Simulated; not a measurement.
# AsH (triplet): one geometry, many settings, part 2 of 2

Gaussian basis; the settings change from run to run. The steps go on from the part before.

**7. CASSCF(8,6)/6-31G**

File in.yaml:

```yaml
crystal:
  periodic: [false, false, false]
  atoms:
    - {symbol: As, position_ang: [0.000000, 0.000000, 0.000000]}
    - {symbol: H, position_ang: [0.000000, 0.000000, 1.547800]}
basis:
  gaussian: {orbitals: 6-31G, point_charges: [{charge: -1.00, position_ang: [4.538, -0.030, 0.852]}]}
magnetization: {spin_polarized: false, initial_magnetization: 2}
correlation: {active_space: {window: {electrons: 8, orbitals: 6}}}
accuracy: high
```

On the command line:

```
$ dft run in.yaml --threads 1 --pin off --events-out ev --progress --plain --max-ram 2393MiB
```

Standard output:

```text
Functional definition: HF
  name "HF"
  cite "Fock, Z. Phys. 61, 126 (1930) doi:10.1007/BF01340294"
  parent pbe
  exchange = exact_x
  correlation = 0
441 factors; integrals over basis functions are off by at most 3.9e-9 eV
mean field evaluation 1: about -60801.2180 eV, gradient 5.3e0 eV
mean field evaluation 2: about -60801.2207 eV, gradient 5.3e0 eV
mean field evaluation 4: about -60801.4483 eV, gradient 8.2e-1 eV
mean field evaluation 8: about -60801.4503 eV, gradient 8.2e-4 eV
mean field -60801.45027046 eV, -2234.4120847361 hartree, gradient 1.5e-8 eV, S^2 2.000000; 0 other end points of the search recorded, 0 dependent functions left out
reference -60801.45027046 eV, -2234.4120847361 hartree; 18, 16 occupied and 13, 15 virtual orbitals, 441 factors
state -60802.05923364 eV, -2234.4344637203 hartree
Total energy: -60802.05923364 eV, -2234.4344637203 hartree
```

Run time: 0.99 s. Hardware: 1 thread of Arm Neoverse V1, shared host.

From the report: 225 determinants; active occupations 2.00, 2.00, 1.96, 1.00, 1.00, 0.04.

**8. MP2 on ROHF/def2-TZVP**

File in.yaml:

```yaml
crystal:
  periodic: [false, false, false]
  atoms:
    - {symbol: As, position_ang: [0.000000, 0.000000, 0.000000]}
    - {symbol: H, position_ang: [0.000000, 0.000000, 1.547800]}
basis:
  gaussian: {orbitals: def2-TZVP}
magnetization: {spin_polarized: false, initial_magnetization: 2}
correlation: {method: mp2, electrons: outside_noble_gas}
scf: {lower_state_search: light}
```

Launched as before.

Standard output:

```text
Functional definition: HF
  name "HF"
  cite "Fock, Z. Phys. 61, 126 (1930) doi:10.1007/BF01340294"
  parent pbe
  exchange = exact_x
  correlation = 0
370 factors; integrals over basis functions are off by at most 1.5e-3 eV
mean field evaluation 1: about -60810.5978 eV, gradient 5.7e0 eV
mean field evaluation 2: about -60810.5979 eV, gradient 5.7e0 eV
mean field evaluation 4: about -60810.8499 eV, gradient 1.2e0 eV
mean field evaluation 8: about -60810.8535 eV, gradient 2.4e-4 eV
mean field -60810.85354124 eV, -2234.7576485638 hartree, gradient 2.1e-6 eV, S^2 2.000000; 0 other end points of the search recorded, 0 dependent functions left out
mean field evaluation 16: about -60811.0187 eV, gradient 2.7e-1 eV
14 core orbitals not correlated: weight in the atoms' cores, before any rotation towards them, 1.000 or more for the frozen orbitals, at most 0.000 for the correlated occupied ones
reference -60810.85354124 eV, -2234.7576485638 hartree; 4, 2 occupied and 36, 38 virtual orbitals, 370 factors
second order -2.63800588 eV of doubles, -0.08583193 eV of singles
Total energy: -60813.57737905 eV, -2234.8577477570 hartree
```

Wall time 0.48 s (1 thread of Arm Neoverse V1, shared host).

**9. BCCD(T) on UHF/def2-SVPD**

File in.yaml:

```yaml
crystal:
  periodic: [false, false, false]
  atoms:
    - {symbol: As, position_ang: [0.000000, 0.000000, 0.000000]}
    - {symbol: H, position_ang: [0.000000, 0.000000, 1.547800]}
basis:
  gaussian: {orbitals: def2-SVPD}
magnetization: {spin_polarized: true, initial_magnetization: 2}
correlation: {method: bccd_t, electrons: outside_noble_gas, diis_vectors: 2}
```

Same command.

Standard output:

```text
Functional definition: HF
  name "HF"
  cite "Fock, Z. Phys. 61, 126 (1930) doi:10.1007/BF01340294"
  parent pbe
  exchange = exact_x
  correlation = 0
438 factors; integrals over basis functions are off by at most 1.1e-3 eV
mean field evaluation 1: about -60803.1360 eV, gradient 5.0e0 eV
mean field evaluation 2: about -60803.1370 eV, gradient 5.0e0 eV
mean field evaluation 4: about -60803.4550 eV, gradient 5.8e-1 eV
mean field evaluation 8: about -60803.4588 eV, gradient 6.6e-4 eV
mean field evaluation 16: about -60803.4587 eV, gradient 6.4e-2 eV
mean field -60803.45875492 eV, -2234.4858951787 hartree, gradient 2.3e-6 eV, S^2 2.019587; 0 other end points of the search recorded, 0 dependent functions left out
14 core orbitals not correlated: weight in the atoms' cores, before any rotation towards them, 1.000 or more for the frozen orbitals, at most 0.000 for the correlated occupied ones
reference -60803.45875492 eV, -2234.4858951787 hartree; 4, 2 occupied and 28, 30 virtual orbitals, 438 factors
second order -2.14066245 eV of doubles, -0.00000000 eV of singles
cycle   1  -2.55575976 eV  change   -4.2e-1 eV  update   5.1e-2
cycle   2  -2.70315893 eV  change   -1.5e-1 eV  update   2.0e-2
cycle   3  -2.70820656 eV  change   -5.0e-3 eV  update   6.0e-3
cycle   4  -2.70817213 eV  change    3.4e-5 eV  update   1.5e-3
cycle   5  -2.70797778 eV  change    1.9e-4 eV  update   6.2e-4
cycle   6  -2.70802601 eV  change   -4.8e-5 eV  update   2.4e-4
cycle   7  -2.70800348 eV  change    2.3e-5 eV  update   9.7e-5
cycle   8  -2.70800517 eV  change   -1.7e-6 eV  update   4.0e-5
cycle   9  -2.70799538 eV  change    9.8e-6 eV  update   1.6e-5
cycle  10  -2.70799215 eV  change    3.2e-6 eV  update   7.5e-6
cycle  11  -2.70798908 eV  change    3.1e-6 eV  update   3.5e-6
perturbative correction -0.06536508 eV, -0.0024021223 hartree
Total energy: -60806.23210908 eV, -2234.5878140642 hartree
```

Run time: 0.81 s. Hardware: 1 thread of Arm Neoverse V1, shared host.

From the report: ⟨S²⟩ of the determinant 2.020 (pure triplet: 2.00); correlation -2.7734 eV; largest double amplitude 0.05.

**10. MRCISD+Q(4,5)/cc-pVDZ**

File in.yaml:

```yaml
crystal:
  periodic: [false, false, false]
  atoms:
    - {symbol: As, position_ang: [0.000000, 0.000000, 0.000000]}
    - {symbol: H, position_ang: [0.000000, 0.000000, 1.547800]}
basis:
  gaussian: {orbitals: cc-pVDZ}
magnetization: {spin_polarized: false, initial_magnetization: 2}
correlation: {method: fic_mrcisd_q, electrons: outside_noble_gas, active_space: {window: {electrons: 4, orbitals: 5}, states: [{multiplicity: 3, weights: [1, 1, 1]}], root: 1}}
scf: {lower_state_search: off}
```

The command is unchanged.

Standard output:

```text
Functional definition: HF
  name "HF"
  cite "Fock, Z. Phys. 61, 126 (1930) doi:10.1007/BF01340294"
  parent pbe
  exchange = exact_x
  correlation = 0
these checks for a lower state are left out or cut short: stability, starts, cluster_reference, orbital_swaps, neighbouring_geometries, increment
592 factors; integrals over basis functions are off by at most 9.6e-8 eV
mean field evaluation 1: about -60809.8518 eV, gradient 5.4e0 eV
mean field evaluation 2: about -60809.8569 eV, gradient 5.4e0 eV
mean field evaluation 4: about -60810.0645 eV, gradient 4.3e-1 eV
mean field evaluation 8: about -60810.0653 eV, gradient 1.0e-4 eV
mean field -60810.06528421 eV, -2234.7286806522 hartree, gradient 1.3e-6 eV, S^2 2.000000; 0 other end points of the search recorded, 0 dependent functions left out
reference -60810.06528421 eV, -2234.7286806522 hartree; 18, 16 occupied and 14, 16 virtual orbitals, 592 factors
state -60810.51282583 eV, -2234.7451275031 hartree
state -60806.34309773 eV, -2234.5918928220 hartree
state -60806.14078895 eV, -2234.5844581115 hartree
contracted CI cycle   1: correlation 0.00000000 eV, 0.0000000000 hartree, residual 1.05e1 eV
contracted CI cycle   2: correlation -2.16486925 eV, -0.0795574777 hartree, residual 1.75e0 eV
contracted CI cycle   3: correlation -2.22318478 eV, -0.0817005337 hartree, residual 4.50e-1 eV
contracted CI cycle   4: correlation -2.22741148 eV, -0.0818558621 hartree, residual 1.39e-1 eV
contracted CI cycle   5: correlation -2.22781793 eV, -0.0818707989 hartree, residual 4.06e-2 eV
contracted CI cycle   6: correlation -2.22785211 eV, -0.0818720548 hartree, residual 1.08e-2 eV
contracted CI cycle   7: correlation -2.22785453 eV, -0.0818721438 hartree, residual 2.93e-3 eV
contracted CI cycle   8: correlation -2.22785471 eV, -0.0818721504 hartree, residual 8.45e-4 eV
state -60810.51282583 eV, -2234.7451275031 hartree; corrected -60812.85710139 eV, -2234.8312780409 hartree
contracted CI cycle   1: correlation 0.00000000 eV, 0.0000000000 hartree, residual 1.04e1 eV
contracted CI cycle   2: correlation -2.34239616 eV, -0.0860814710 hartree, residual 2.03e0 eV
contracted CI cycle   3: correlation -2.43174878 eV, -0.0893651192 hartree, residual 5.59e-1 eV
contracted CI cycle   4: correlation -2.43876365 eV, -0.0896229113 hartree, residual 1.58e-1 eV
contracted CI cycle   5: correlation -2.43932599 eV, -0.0896435766 hartree, residual 3.93e-2 eV
contracted CI cycle   6: correlation -2.43936337 eV, -0.0896449502 hartree, residual 1.02e-2 eV
contracted CI cycle   7: correlation -2.43936624 eV, -0.0896450560 hartree, residual 3.47e-3 eV
contracted CI cycle   8: correlation -2.43936663 eV, -0.0896450702 hartree, residual 1.30e-3 eV
contracted CI cycle   9: correlation -2.43936667 eV, -0.0896450718 hartree, residual 4.05e-4 eV
state -60806.34309773 eV, -2234.5918928220 hartree; corrected -60808.94220062 eV, -2234.6874080914 hartree
contracted CI cycle   1: correlation 0.00000000 eV, 0.0000000000 hartree, residual 1.07e1 eV
contracted CI cycle   2: correlation -2.51136847 eV, -0.0922910892 hartree, residual 2.20e0 eV
contracted CI cycle   3: correlation -2.61830236 eV, -0.0962208368 hartree, residual 5.89e-1 eV
contracted CI cycle   4: correlation -2.62633085 eV, -0.0965158787 hartree, residual 1.70e-1 eV
contracted CI cycle   5: correlation -2.62697319 eV, -0.0965394841 hartree, residual 4.36e-2 eV
contracted CI cycle   6: correlation -2.62702274 eV, -0.0965413050 hartree, residual 1.18e-2 eV
contracted CI cycle   7: correlation -2.62702740 eV, -0.0965414764 hartree, residual 4.36e-3 eV
contracted CI cycle   8: correlation -2.62702801 eV, -0.0965414986 hartree, residual 1.52e-3 eV
contracted CI cycle   9: correlation -2.62702806 eV, -0.0965415006 hartree, residual 4.21e-4 eV
state -60806.14078895 eV, -2234.5844581115 hartree; corrected -60808.95391923 eV, -2234.6878387423 hartree
Total energy: -60808.94220062 eV, -2234.6874080914 hartree
Checks for a lower state left out: stability, starts, cluster_reference, orbital_swaps, neighbouring_geometries, increment
```

Wall time 2 s (1 thread of Arm Neoverse V1, shared host).

From the report: 52 determinants; active occupations (of the averaged states) 1.33, 1.33, 1.32, 0.01, 0.01.

**11. All runs side by side**

 † marks a result that the program doubts.

```
                                               level         correlated  functions  energy (eV)    time
                                 CCSD on UHF/pcseg-2            valence         57  -60816.3320   1.3 s
                             MRCISD+Q(6,4)/def2-SVPD  outside noble gas         46  -60806.2617  0.81 s
                                 CASCI(4,7)/6-31G* †                            37  -60803.1748   0.3 s
                              MP2 on UHF/aug-cc-pVDZ  outside noble gas         45  -60812.3929  0.57 s
                                 CCSDT on UHF/6-31G*  outside noble gas         37  -60805.4209   1.3 s
           CASSCF(8,6)/6-31G (beside a point charge)                            31  -60802.0592  0.99 s
                               MP2 on ROHF/def2-TZVP  outside noble gas         54  -60813.5774  0.48 s
                            BCCD(T) on UHF/def2-SVPD  outside noble gas         46  -60806.2321  0.81 s
MRCISD+Q(4,5)/cc-pVDZ (excited root 1 of an average)  outside noble gas         32  -60808.9422     2 s
```

**12. Results**

What follows sums up all 2 parts.

| quantity | value |
| --- | --- |
| runs | 9 |
| quickest | CASCI(4,7)/6-31G* †, 0.3 s |
| slowest | MRCISD+Q(4,5)/cc-pVDZ (excited root 1 of an average), 2 s |

In words: Total energies in different bases, with other cores or another treatment of relativity can't be set against each other. «valence» and «outside noble gas» are the program's key words; the logs give how many orbitals each freezes, and for Ga to Kr the 3d shell needn't follow the word's plain sense. MRCISD+Q(4,5)/cc-pVDZ (excited root 1 of an average) took 7 times as long as CASCI(4,7)/6-31G* †; the jobs differ in more than the method.
